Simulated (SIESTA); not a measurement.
**BaBrF under changes of volume**

One of the cells (25.707 Å³/atom); the others are scaled copies at fixed shape and fractional positions:

```
Ba Br F
1.0
     4.53786    0.00000    0.00000
     0.00000    4.53786    0.00000
     0.00000    0.00000    7.49028
Ba Br F
2 2 2
Direct
  0.00000 0.50000 0.80890
  0.50000 0.00000 0.19110
  0.00000 0.50000 0.35030
  0.50000 0.00000 0.64970
  0.50000 0.50000 0.00000
  0.00000 0.00000 0.00000
```

| Quantity | Value |
| --- | --- |
| Program | SIESTA 5.4.2 |
| Functional | PBEsol |
| Potentials or basis | PseudoDojo 0.4 standard (PBEsol files) |
| Basis | DZP (energy shift 0.003 Ry; two zetas on semicore shells; d shell added on Ba) |
| Grid cutoff | 800 Ry |
| Energy shift | 0.003 Ry |
| k mesh | 6 × 6 × 4 |
| Occupations | fermi-dirac, width 0.05 eV |
| Spin | no spin polarisation |

```tsv
volume (Å³/atom)	energy over the lowest point (meV/atom)	pressure (GPa)	gap on the mesh (eV)	largest force (eV/Å)
23.691	7.66	2.4	5.02	0.214
24.195	?	?	?	?
24.699	0.00	0.1	5.06	0.059
25.707	5.11	-1.7	5.10	0.066
26.211	11.51	-2.4	5.11	0.122
26.715	20.16	-3.1	5.07	0.177
```

What does the run at 24.195 Å³/atom give?

Energy over the lowest point 2.07 meV/atom; pressure 1.2 GPa; gap on the mesh 5.04 eV; largest force 0.137 eV/Å.

Worked out: A Birch-Murnaghan fit of order 3 (a polynomial in V^(-2/3)) to the other rows has its minimum at 24.76 Å³/atom with B0 = V·E''(V) = 49 GPa and B' = 5.0 at fixed shape and positions, which overstates the stiffness. It gives 2.04 meV/atom at 24.195 Å³/atom, against the run's 2.07, and -dE/dV = 1.2 GPa, against 1.2. 

Energies are extrapolated to zero smearing.

Caveats: this set's barium file shifts pressures by up to 1 GPa against other sets; spin-orbit coupling is left out, which moves the levels of the heavy elements; the basis of atomic orbitals isn't converged, which shifts pressures, moduli and gaps.

A mesh can miss the band edges.

Cost: 6 timed runs behind this (PBEsol single point; inputs of 6 atoms) took 74 to 81 s of wall time each (median 78 s), on one thread of Intel Xeon 6975P-C (Granite Rapids). Launch command of the longest: `siesta BaBrF.fdf > BaBrF.out 2>&1`. The hosts were shared with other jobs.
